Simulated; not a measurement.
**Molecular dynamics of Na3H8N4, charge -1**

The input (input.yaml):

```yaml
crystal:
  lattice:
    - [0.0, 4.56399, 5.33256]
    - [4.11111, 0.0, 5.33256]
    - [4.11111, 4.56399, 0.0]
  atoms:
    - { symbol: Na, position: [0.8548, 0.8548, 0.1452] }
    - { symbol: Na, position: [0.3952, 0.3952, 0.1048] }
    - { symbol: Na, position: [0.1048, 0.1048, 0.3952] }
    - { symbol: H, position: [0.702, 0.412, 0.218] }
    - { symbol: H, position: [0.668, 0.218, 0.412] }
    - { symbol: H, position: [0.218, 0.668, 0.702] }
    - { symbol: H, position: [0.412, 0.702, 0.668] }
    - { symbol: H, position: [0.548, 0.838, 0.032] }
    - { symbol: H, position: [0.582, 0.032, 0.838] }
    - { symbol: H, position: [0.032, 0.582, 0.548] }
    - { symbol: H, position: [0.838, 0.548, 0.582] }
    - { symbol: "N", position: [0.7635, 0.2365, 0.2365] }
    - { symbol: "N", position: [0.2365, 0.7635, 0.7635] }
    - { symbol: "N", position: [0.4865, 0.0135, 0.0135] }
    - { symbol: "N", position: [0.0135, 0.4865, 0.4865] }
total_charge: -1
basis:
  ecutwfc: 420.0
kpoints:
  mp_grid: { grid: [2, 2, 2] }
hamiltonian:
  xc: pbe
  dispersion: d3bj
scf:
  occupations: { method: fermi_dirac, width: 0.05 }
  lower_state_search: "off"
  convergence: { dr2_threshold: 0.001 }
  max_iter: 76
md:
  timestep: 0.5
  n_steps: 200
  ensemble: nvt_langevin
  temperature: 900.0
  initial_velocities: maxwell_boltzmann
  seed: 390405
  friction: 0.005
```

Command:

```bash
$ dft run input.yaml --threads 1 --pin off --max-ram 3072MiB --backend cpu --events-out ev --progress --plain --runs-dir out
```

It starts from an unrelaxed structure (largest force component 3.96 eV/Å).

Output, in part (step lines):

```
md step     0: t =     0.00 fs  T =   840.0 K  F+E_penalty+E_count = -6124.54724245 eV  E_kin = 1.628676 eV  (6 SCF iters)
md step     1: t =     0.50 fs  T =  1072.6 K  F+E_penalty+E_count = -6124.94130944 eV  E_kin = 2.079757 eV  (4 SCF iters)
[... lines left out ...]
```

The steps, from the saved trajectory:

| time (fs) | T (K) | potential energy less start (eV) |
| --- | --- | --- |
| 0.0 | 840 | 0.000 |
| 3.0 | 965 | -0.078 |
| 6.0 | 927 | 0.110 |
| 9.0 | 1148 | -0.452 |
| 12.0 | 1445 | -0.963 |
| 15.0 | 540 | 0.705 |
| 18.0 | 1293 | -0.654 |
| 21.0 | 862 | 0.210 |
| 24.0 | 810 | 0.165 |
| 27.0 | 614 | 0.566 |
| 30.0 | 877 | 0.115 |
| 33.0 | 1049 | -0.303 |
| 36.0 | 423 | 0.821 |
| 39.0 | 985 | -0.303 |
| 42.0 | 821 | 0.159 |
| 45.0 | 839 | 0.150 |
| 48.0 | 888 | 0.114 |
| 51.0 | 1204 | -0.442 |
| 54.0 | 1254 | -0.622 |
| 57.0 | 646 | 0.421 |
| 60.0 | 1156 | -0.459 |
| 63.0 | 838 | 0.153 |
| 66.0 | 896 | 0.298 |
| 69.0 | 774 | 0.400 |
| 72.0 | 964 | 0.143 |
| 75.0 | 1082 | -0.062 |
| 78.0 | 652 | 0.753 |
| 81.0 | 1048 | -0.042 |
| 84.0 | 867 | 0.201 |
| 87.0 | 747 | 0.480 |
| 90.0 | 796 | 0.346 |
| 93.0 | 828 | 0.212 |
| 96.0 | 886 | 0.028 |
| 99.0 | 587 | 0.752 |

All steps were run. A run of 0.1 ps of so small a system gives no equilibrium averages. The SCF threshold is loose, so the forces are noisy. Limits of this set-up: coarse k mesh, charged cell in a uniform background, uncorrected.

Mean squared displacements from the first frame to the last, about the centre of mass: Na 0.16 Å², H 1.12 Å², N 0.14 Å².

Last frame:

```xyz
15
Lattice="0.0000 4.5640 5.3326 4.1111 0.0000 5.3326 4.1111 4.5640 0.0000" Properties=species:S:1:pos:R:3
Na 4.540 4.469 9.166
Na 2.323 2.213 4.337
Na 1.699 2.476 0.942
H 2.435 3.632 6.445
H 3.002 4.717 5.360
H 5.467 4.646 5.304
H 6.843 5.057 6.274
H 4.006 2.190 7.308
H 4.269 6.311 3.646
H 4.220 2.958 1.228
H 5.202 7.044 7.804
N 2.242 4.099 5.519
N 6.594 4.727 5.322
N 0.454 2.405 2.913
N 4.224 2.315 2.249
```

The run took 2.9 min on 1 thread of Intel(R) Xeon(R) Platinum 8488C (Sapphire Rapids), on a shared host, peak memory 0.46 GiB.
